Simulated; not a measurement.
# PdPtSe4: further runs on a relaxed guess, part 2 of 4

The task, for PdPtSe4: see whether it has a gap, which orbitals make up the states near it and how charge is shared, tighten the relaxation, test it by its phonons and repeat the electronic structure at other levels of theory.

DFT PBE, scalar-relativistic, plane waves, PAW.

## 4. Tight relaxation for the response runs, on the response runs' mesh and smearing

File input.yaml:

```yaml
crystal:
  lattice:
    - [2.8218334426, -3.674705726, 0.0005939104]
    - [2.8218334426, 3.674705726, 0.0005939104]
    - [-0.1822238321, 0.0, 11.6402560653]
  atoms:
    - { symbol: Pd, position: [0.0, 0.0, 0.0] }
    - { symbol: Pt, position: [0.5, 0.5, 0.0] }
    - { symbol: Se, position: [0.2468724161, 0.7443146266, 0.856768726] }
    - { symbol: Se, position: [0.7443146266, 0.2468724161, 0.856768726] }
    - { symbol: Se, position: [0.7531275839, 0.2556853734, 0.143231274] }
    - { symbol: Se, position: [0.2556853734, 0.7531275839, 0.143231274] }
basis:
  ecutwfc: 420
kpoints:
  mp_grid: { grid: [8, 8, 4] }
hamiltonian:
  xc: pbe
scf:
  occupations: { method: fermi_dirac, width: 0.15 }
output:
  forces: true
  stress: true
  eigenvalues: true
relax:
  adjacent_minimum: "off"
  f_tol: 0.001
  max_steps: 60
  cell: { stress_tol: 0.01 }
```

The run is started by

```sh
> dft run input.yaml --threads 1 --pin off --max-ram 2560MiB --backend cpu --events-out ev --progress --plain --runs-dir out
```

The log of the run:

```text
Warning: RAYON_NUM_THREADS=1 ignored (pool sized by the plan → 1); use --threads N
band count auto-derived: 62 (N_el = 100.0; filled up to band 50; 60 by the electrons, moments and atoms)
Engine: dft, x86_64-unknown-linux-gnu
Pseudopotentials: kind: paw
Pseudopotential: Pd, paw, valence charge 18, recommended cutoff 420 eV (normal), Pd.paw
Pseudopotential: Pt, paw, valence charge 18, recommended cutoff 420 eV (normal), Pt.paw
Pseudopotential: Se, paw, valence charge 16, recommended cutoff 420 eV (normal), Se.paw
Functional definition: PBE
  parameter kappa = 0.804
  parameter beta = 0.06672455060314922
  exchange = pbe_x(kappa = kappa, mu = beta*pi^2/3)
  correlation = pbe_c(beta = beta)
Crystal: 6 atoms, lattice volume = 241.406 Å³
Basis set: ecut = 420 eV, 4727 PW (Γ), exchange–correlation on 64×64×160 points (8 copies of the dense FFT grid, shifted against one another)
Bands: 62, of which v1, the nominal top of the filled ones, is band 50 counted from 1 (49 counted from 0)
Symmetry: 4 space group operations
Space group: C2/m (ITA 12), of the structure as read, at distance tolerance 6.2e-5 Å
k-points: 78 of 256
Non-local potential: Pd, projectors of the file, l = 0: 2, l = 1: 2, l = 2: 2, l = 3: 1
Non-local potential: Pt, projectors of the file, l = 0: 3, l = 1: 2, l = 2: 2, l = 3: 1
Non-local potential: Se, projectors of the file, l = 0: 2, l = 1: 2, l = 2: 3, l = 3: 1
PAW form: soft (Blöchl's): semilocal exchange-correlation on the pseudo side does not see the compensation charge
PAW one-centre angular grid: Pd, 590 points (default); XC on 64 Gauss nodes
PAW one-centre angular grid: Pt, 590 points (default); XC on 64 Gauss nodes
PAW one-centre angular grid: Se, 590 points (default); XC on 64 Gauss nodes
Initial density: superposition of atomic densities (neutral atoms: chi_scale 0, normalization atom), corrected by the library's trained network
Initial wavefunctions: pseudopotential atomic-orbital guess
Functional: x = pbe(κ = 0.804, μ = 0.2195149727645171), c = pbe(β = 0.06672455060314922)
SCF iter   1: F=—  HF=-41373.637309 eV  |F-HF|=—  |Δ(HF+E_count)|=         —  Δρ=5.03e-3  dr2=1.29e-1  ethr=1.77e-3  ⟨swp⟩=7.0  Hψ=18924  notcnv=0  defer=55
preconditioner: auto → LDOS  [metal: Δε(μ)=0.323 eV  Ē_g=9.528 eV  σ=0.150 eV  W_gap=0.46  n_scr=56 (ndim 8)  ℏωp=15.9 eV  f_vac=0.472  D(μ)=1.85/eV (n_scr^D=4)  β→1.0]
SCF iter   2: F=—  HF=-41373.627871 eV  |F-HF|=—  |Δ(HF+E_count)|=   9.44e-3  Δρ=3.53e-3  dr2=6.16e-2  ethr=1.29e-4  ⟨swp⟩=2.0  Hψ=8000  notcnv=0  defer=142
SCF iter   3: F=—  HF=-41373.621026 eV  |F-HF|=—  |Δ(HF+E_count)|=   6.85e-3  Δρ=6.68e-4  dr2=1.89e-3  ethr=6.16e-5  ⟨swp⟩=2.0  Hψ=6387  notcnv=0  defer=142
SCF iter   4: F=—  HF=-41373.620744 eV  |F-HF|=—  |Δ(HF+E_count)|=   2.82e-4  Δρ=8.52e-5  dr2=1.22e-5  ethr=1.89e-6  ⟨swp⟩=2.0  Hψ=6051  notcnv=0  defer=142
SCF iter   5: F=—  HF=-41373.620901 eV  |F-HF|=—  |Δ(HF+E_count)|=   1.57e-4  Δρ=2.66e-5  dr2=2.81e-6  ethr=1.22e-8  ⟨swp⟩=2.9  Hψ=8673  notcnv=0  defer=106
SCF iter   6: F=—  HF=-41373.620901 eV  |F-HF|=—  |Δ(HF+E_count)|=   1.73e-7  Δρ=7.54e-6  dr2=1.06e-7  ethr=2.81e-9  ⟨swp⟩=2.0  Hψ=6230  notcnv=0  defer=106
SCF iter   7: F=-41373.620901 eV  HF=-41373.620901 eV  |F-HF|=1.09e-10  |Δ(HF+E_count)|=   7.46e-8  Δρ=1.85e-6  dr2=8.29e-9  ethr=1.00e-10  ⟨swp⟩=12.3  Hψ=19689  notcnv=0
SCF 1 converged in 7 iterations: F = -41373.620901 eV  dr2 = 8.29e-9
relax step   1: F+E_penalty+E_count = -41373.62090132 eV  Δ(F+E_penalty+E_count) = +0.000e0 eV  max|allowed force component| = 1.837e-2 eV/Å  Δτ_max = 0.0000 Å  P = +0.027 GPa  Ω = 241.406 Å³  (7 SCF iters, dr2 threshold 1.00e-7 eV, accepted)
Crystal: 6 atoms, lattice volume = 241.390 Å³
Basis set: ecut = 420 eV, 4723 PW (Γ), exchange–correlation on 64×64×160 points (8 copies of the dense FFT grid, shifted against one another)
Initial density: handed on by an earlier stage of this run
Initial wavefunctions: those handed on with the density
iter 1 solved again at ethr=4.22e-8 eV; its pass at ethr=3.10e-3 eV (dr2=4.22e-5 eV) is discarded
SCF iter   1: F=—  HF=-41373.620924 eV  |F-HF|=—  |Δ(HF+E_count)|=         —  Δρ=1.32e-4  dr2=3.32e-5  ethr=4.22e-8  ⟨swp⟩=3.0  Hψ=21093  notcnv=0
preconditioner: auto → LDOS  [metal: Δε(μ)=0.314 eV  Ē_g=9.562 eV  σ=0.150 eV  W_gap=0.46  n_scr=56 (ndim 8)  ℏωp=15.9 eV  f_vac=0.472  D(μ)=1.99/eV (n_scr^D=4)  β→1.0]
SCF iter   2: F=—  HF=-41373.620980 eV  |F-HF|=—  |Δ(HF+E_count)|=   5.51e-5  Δρ=7.04e-5  dr2=1.45e-5  ethr=3.32e-8  ⟨swp⟩=2.0  Hψ=8345  notcnv=0
SCF iter   3: F=—  HF=-41373.621073 eV  |F-HF|=—  |Δ(HF+E_count)|=   9.33e-5  Δρ=2.08e-5  dr2=1.08e-6  ethr=1.45e-8  ⟨swp⟩=2.0  Hψ=8339  notcnv=0
SCF iter   4: F=-41373.621073 eV  HF=-41373.621073 eV  |F-HF|=1.14e-8  |Δ(HF+E_count)|=   1.48e-7  Δρ=2.61e-6  dr2=1.68e-8  ethr=2.11e-11  ⟨swp⟩=5.6  Hψ=24290  notcnv=0
SCF 2 converged in 4 iterations: F = -41373.621073 eV  dr2 = 1.68e-8
relax step   2: F+E_penalty+E_count = -41373.62107269 eV  Δ(F+E_penalty+E_count) = -1.714e-4 eV  max|allowed force component| = 1.231e-3 eV/Å  Δτ_max = 0.0024 Å  P = +0.007 GPa  Ω = 241.390 Å³  energy of the carried Pulay correction = +1.438e-6 eV  (4 SCF iters, dr2 threshold 2.11e-8 eV, accepted)
Crystal: 6 atoms, lattice volume = 241.427 Å³
iter 1 solved again at ethr=8.56e-10 eV; its pass at ethr=3.10e-3 eV (dr2=8.56e-7 eV) is discarded
SCF iter   1: F=—  HF=-41373.621026 eV  |F-HF|=—  |Δ(HF+E_count)|=         —  Δρ=1.62e-5  dr2=6.14e-7  ethr=8.56e-10  ⟨swp⟩=3.0  Hψ=20752  notcnv=0
preconditioner: auto → LDOS  [metal: Δε(μ)=0.314 eV  Ē_g=9.560 eV  σ=0.150 eV  W_gap=0.46  n_scr=56 (ndim 8)  ℏωp=15.9 eV  f_vac=0.472  D(μ)=1.98/eV (n_scr^D=4)  β→1.0]
SCF iter   2: F=—  HF=-41373.621071 eV  |F-HF|=—  |Δ(HF+E_count)|=   4.51e-5  Δρ=8.25e-6  dr2=2.06e-7  ethr=6.14e-10  ⟨swp⟩=2.8  Hψ=9244  notcnv=0
SCF iter   3: F=—  HF=-41373.621071 eV  |F-HF|=—  |Δ(HF+E_count)|=   1.65e-8  Δρ=2.33e-6  dr2=1.66e-8  ethr=2.06e-10  ⟨swp⟩=2.2  Hψ=8530  notcnv=0
SCF iter   4: F=-41373.621071 eV  HF=-41373.621071 eV  |F-HF|=1.75e-10  |Δ(HF+E_count)|=   2.53e-9  Δρ=3.41e-7  dr2=3.42e-10  ethr=1.00e-12  ⟨swp⟩=5.0  Hψ=21168  notcnv=0
SCF 3 converged in 4 iterations: F = -41373.621071 eV  dr2 = 3.42e-10
relax step   3: F+E_penalty+E_count = -41373.62107120 eV  Δ(F+E_penalty+E_count) = +1.496e-6 eV  max|allowed force component| = 7.917e-4 eV/Å  Δτ_max = 0.0002 Å  P = -0.005 GPa  Ω = 241.427 Å³  energy of the carried Pulay correction = -1.989e-6 eV  (4 SCF iters, dr2 threshold 4.91e-10 eV, accepted)
Initial wavefunctions: pseudopotential atomic-orbital guess (no wavefunctions were taken with the density)
iter 1 solved again at ethr=4.68e-7 eV; its pass at ethr=3.10e-3 eV (dr2=4.68e-4 eV) is discarded
SCF iter   1: F=—  HF=-41373.620339 eV  |F-HF|=—  |Δ(HF+E_count)|=         —  Δρ=4.81e-5  dr2=1.21e-7  ethr=4.68e-7  ⟨swp⟩=3.9  Hψ=31073  notcnv=0
eigensolver tolerance schedule: the retry pair's looser diagonalisation over-reported the residual by 3878.36 of it (diagonalisation noise at 1.41 of the residual, at the tolerance the schedule requests for it); recorded, not acted on — ethr = c·dr2/N_el stays at c = 1.0e-1
preconditioner: auto → LDOS  [metal: Δε(μ)=0.314 eV  Ē_g=9.563 eV  σ=0.150 eV  W_gap=0.46  n_scr=56 (ndim 8)  ℏωp=15.9 eV  f_vac=0.472  D(μ)=1.98/eV (n_scr^D=4)  β→1.0]
SCF iter   2: F=—  HF=-41373.621076 eV  |F-HF|=—  |Δ(HF+E_count)|=   7.36e-4  Δρ=1.53e-6  dr2=6.78e-9  ethr=1.21e-10  ⟨swp⟩=3.8  Hψ=10931  notcnv=0
SCF iter   3: F=—  HF=-41373.621075 eV  |F-HF|=—  |Δ(HF+E_count)|=   4.71e-8  Δρ=5.37e-7  dr2=1.22e-9  ethr=6.78e-12  ⟨swp⟩=2.4  Hψ=8548  notcnv=0
SCF iter   4: F=—  HF=-41373.621076 eV  |F-HF|=—  |Δ(HF+E_count)|=   4.82e-8  Δρ=2.53e-7  dr2=5.32e-10  ethr=1.22e-12  ⟨swp⟩=3.8  Hψ=10514  notcnv=0
SCF iter   5: F=—  HF=-41373.621076 eV  |F-HF|=—  |Δ(HF+E_count)|=   4.17e-9  Δρ=1.12e-7  dr2=6.27e-11  ethr=1.00e-12  ⟨swp⟩=2.0  Hψ=5279  notcnv=0
SCF iter   6: F=—  HF=-41373.621076 eV  |F-HF|=—  |Δ(HF+E_count)|=  1.24e-10  Δρ=2.59e-8  dr2=4.58e-12  ethr=1.00e-12  ⟨swp⟩=1.0  Hψ=4836  notcnv=0
SCF iter   7: F=-41373.621076 eV  HF=-41373.621076 eV  |F-HF|=3.64e-11  |Δ(HF+E_count)|=    0.00e0  Δρ=3.61e-9  dr2=4.38e-14  ethr=1.00e-12  ⟨swp⟩=8.8  Hψ=20864  notcnv=0
SCF 4 converged in 7 iterations: F = -41373.621076 eV  dr2 = 4.38e-14
relax step   4: F+E_penalty+E_count = -41373.62107554 eV  Δ(F+E_penalty+E_count) = -4.345e-6 eV  max|allowed force component| = 7.932e-4 eV/Å  Δτ_max = 0.0000 Å  P = -0.005 GPa  Ω = 241.427 Å³  stress off target by 6.95e-3 GPa  SCF on the basis re-selected at this cell (its energy is not comparable with the rows above)  (7 SCF iters)
basis re-selected at this cell: Δ(F+E_penalty+E_count) = -4.345e-6 eV, ΔP = -0.000 GPa vs the last step (what re-selecting the basis moved, of the pressure what is left beyond the Pulay correction that the steps carried, after the strain that the cell walked since its last selection, with what the two solves' SCF thresholds leave and, on support functions, any second-order correction that the steps lacked; it is no measure of the basis error at this ecutwfc). This SCF's stress stands 6.95e-3 GPa from its target on what of the cell is left free (relax.cell.stress_tol is 1.00e-2 GPa) and its largest allowed force component is 7.93e-4 eV/Å (relax.f_tol is 1.00e-3 eV/Å): within both
SCF converged after 7 iterations
Free energy (F): -41373.621076 eV
Harris-Foulkes:  -41373.621076 eV  (|F-HF|=3.64e-11)
Internal energy: -41373.457542 eV  (E = F + TS)
E sigma→0 (E₀):  -41373.539309 eV
Entropy (-TS):   -0.163533 eV (-27.256 meV/atom)
Fermi energy:    3.726055 eV
--- Per-component energies (eV) ---
  E_band       = -2755.923124
  E_kinetic    = 1619.728774
  E_local      = -41636.282017  (includes V_loc(G=0)·N_el)
  E_nonlocal   = -1962.576991
  E_hartree    = 19937.249334
  E_xc         = -844.810577
  E_vxc        = -903.806334  (∫ρ·V_xc dr)
  E_paw        = -20851.992187  (= ΣΔE_a)
  E_vpaw       = 252.516795  (= ΣTr[D̂ρ^β])
  E_aug_tail   = -0.001983  (compensation charges beyond the density's cutoff)
  E_ewald      = 2365.228105
  E_smearing   = -0.163533  (= −TS)
  E_closure    = -0.000000  (closes the sum)
  Σ components = -41373.621076   (vs F -41373.621076, Δ=0.00e0)
--- Forces (eV/Å), atoms counted from 1 ---
  atom   1  Pd     0.00000000     0.00000000     0.00000000
  atom   2  Pt     0.00000000     0.00000000     0.00000000
  atom   3  Se    -0.00004918     0.00004335     0.00079323
  atom   4  Se    -0.00004918    -0.00004335     0.00079323
  atom   5  Se     0.00004918    -0.00004335    -0.00079323
  atom   6  Se     0.00004918     0.00004335    -0.00079323
  max |Σ_I F_I| component: 2.17e-19 eV/Å
--- Stress (GPa, compression-positive) ---
       -0.006933       0.000000       0.000212
        0.000000      -0.002984       0.000000
        0.000212       0.000000      -0.004663
  P = ⅓ Tr σ = -0.0049 GPa (-0.049 kbar)
--- Band table (eV; the first three rows and the last of 78) ---
  k-point 0: bands = ["-94.7716", "-81.2163", "-49.1494", "-49.0892", "-48.7612", "-47.0729", "-47.0212", "-46.7053", "-44.3658", "-44.3642", "-44.3400", "-44.3389", "-44.3295", "-44.3294", "-44.3233", "-44.3232", "-44.3151", "-44.3147", "-44.3088", "-44.3086", "-44.2300", "-44.2298", "-44.2260", "-44.2258", "-44.2257", "-44.2242", "-44.2238", "-44.2228", "-10.9128", "-10.0589", "-8.0803", "-8.0419", "-2.4201", "-2.2904", "-1.6710", "-1.1815", "-0.8345", "-0.8100", "-0.0223", "0.2434", "0.9318", "1.3166", "1.3768", "1.3956", "1.5430", "1.5848", "1.6877", "1.7448", "1.9300", "4.4633", "5.1577", "5.7640", "6.2892", "6.4412", "6.7445", "7.2536", "8.4688", "8.6968", "9.9114", "10.2806", "10.9851", "11.0902"]
  k-point 1: bands = ["-94.7716", "-81.2163", "-49.1495", "-49.0892", "-48.7612", "-47.0729", "-47.0212", "-46.7053", "-44.3658", "-44.3642", "-44.3400", "-44.3389", "-44.3295", "-44.3294", "-44.3233", "-44.3232", "-44.3151", "-44.3147", "-44.3088", "-44.3086", "-44.2300", "-44.2298", "-44.2260", "-44.2258", "-44.2257", "-44.2242", "-44.2238", "-44.2228", "-10.9128", "-10.0589", "-8.0803", "-8.0419", "-2.4201", "-2.2903", "-1.6710", "-1.1815", "-0.8345", "-0.8100", "-0.0223", "0.2434", "0.9321", "1.3167", "1.3768", "1.3952", "1.5406", "1.5849", "1.6877", "1.7448", "1.9300", "4.4636", "5.1577", "5.7641", "6.2887", "6.4412", "6.8441", "7.2536", "8.1412", "8.8048", "10.0258", "10.2776", "11.0232", "11.0990"]
  k-point 2: bands = ["-94.7716", "-81.2163", "-49.1495", "-49.0892", "-48.7612", "-47.0729", "-47.0212", "-46.7053", "-44.3658", "-44.3642", "-44.3400", "-44.3389", "-44.3295", "-44.3294", "-44.3233", "-44.3232", "-44.3151", "-44.3147", "-44.3088", "-44.3086", "-44.2300", "-44.2298", "-44.2260", "-44.2258", "-44.2257", "-44.2242", "-44.2238", "-44.2228", "-10.9128", "-10.0589", "-8.0803", "-8.0419", "-2.4201", "-2.2901", "-1.6710", "-1.1815", "-0.8345", "-0.8100", "-0.0223", "0.2434", "0.9324", "1.3168", "1.3768", "1.3949", "1.5383", "1.5849", "1.6877", "1.7449", "1.9300", "4.4640", "5.1576", "5.7641", "6.2882", "6.4412", "6.9791", "7.2536", "7.8685", "8.8403", "10.1171", "10.2745", "11.0627", "11.1081"]
  k-point 77: bands = ["-94.7716", "-81.2163", "-49.1498", "-49.0891", "-48.7614", "-47.0731", "-47.0212", "-46.7054", "-44.3652", "-44.3642", "-44.3406", "-44.3389", "-44.3294", "-44.3293", "-44.3233", "-44.3232", "-44.3150", "-44.3147", "-44.3089", "-44.3086", "-44.2303", "-44.2294", "-44.2265", "-44.2253", "-44.2250", "-44.2248", "-44.2234", "-44.2232", "-10.1537", "-10.0190", "-8.8657", "-7.9336", "-2.6757", "-2.1197", "-1.9457", "-1.0910", "-0.9542", "-0.6986", "-0.6748", "-0.6155", "-0.2869", "0.2264", "1.0253", "1.4196", "1.4768", "1.5618", "1.9246", "3.3106", "3.3873", "4.5830", "4.7637", "6.5654", "6.7690", "6.8155", "7.0099", "7.3021", "9.5405", "10.1794", "10.6664", "11.0251", "11.3901", "11.6362"]
--- Relaxed structure (3 steps of the walk, 3 accepted, 1 SCFs on fresh bases) ---
  F+E_penalty+E_count = -41373.62107554 eV   max|allowed force component| = 7.932e-4 eV/Å   (the final SCF, on the basis selected at the relaxed cell)
  cell:  # Å, volume = 241.4274 Å³
    - [2.8199661839420602, -3.6780293353267557, 0.0008116990385586326]
    - [2.8199661839420602, 3.6780293353267557, 0.0008116990385586326]
    - [-0.18120448057186664, 5.6711806876406145e-33, 11.638461715942096]
  atoms:
    - { symbol: Pd, position: [-9.834820829455315e-21, 9.83482082945529e-21, -1.9129388649797311e-35] }
    - { symbol: Pt, position: [0.5, 0.5, 0.0] }
    - { symbol: Se, position: [0.2470671944446544, 0.7439167949591166, 0.8567206964110587] }
    - { symbol: Se, position: [0.7439167949591166, 0.2470671944446544, 0.8567206964110587] }
    - { symbol: Se, position: [0.7529328055553455, 0.2560832050408833, 0.14327930358894114] }
    - { symbol: Se, position: [0.2560832050408833, 0.7529328055553455, 0.14327930358894114] }
```

It took 2.2 min on 1 thread of Intel Xeon 6975P-C (Granite Rapids), shared host; peak memory 1.1 GiB.

The steps of the relaxation:

```csv
step,E - E(step 1) (eV/cell),largest force component (eV/Å),pressure (GPa),volume (Å³)
1,0.0000,0.0184,0.03,241.41
2,-0.0002,0.0012,0.01,241.39
3,-0.0002,0.0008,0.00,241.43
4,-0.0002,0.0008,0.00,241.43
```

Step 1 is the start. Step 4 repeats the geometry before it on a plane-wave basis chosen anew for that cell, so its energy need not be comparable with the rows above.

Lengths and angles in the start's conventional setting:

|  | before | after | change |
| --- | --- | --- | --- |
| a (Å) | 5.644 | 5.640 | -0.1 % |
| b (Å) | 7.349 | 7.356 | +0.1 % |
| c (Å) | 11.642 | 11.640 | 0.0 % |
| volume (Å³/atom) | 40.23 | 40.24 | 0.0 % |
| shortest distance (Å) | 2.474 | 2.474 | 0.0 % |
| space group (0.01 Å) | C2/m | C2/m | same |

Forces and stress were held to the start's 4 operations: a distortion of lower symmetry was not tested.

[end of part 2 of 4]
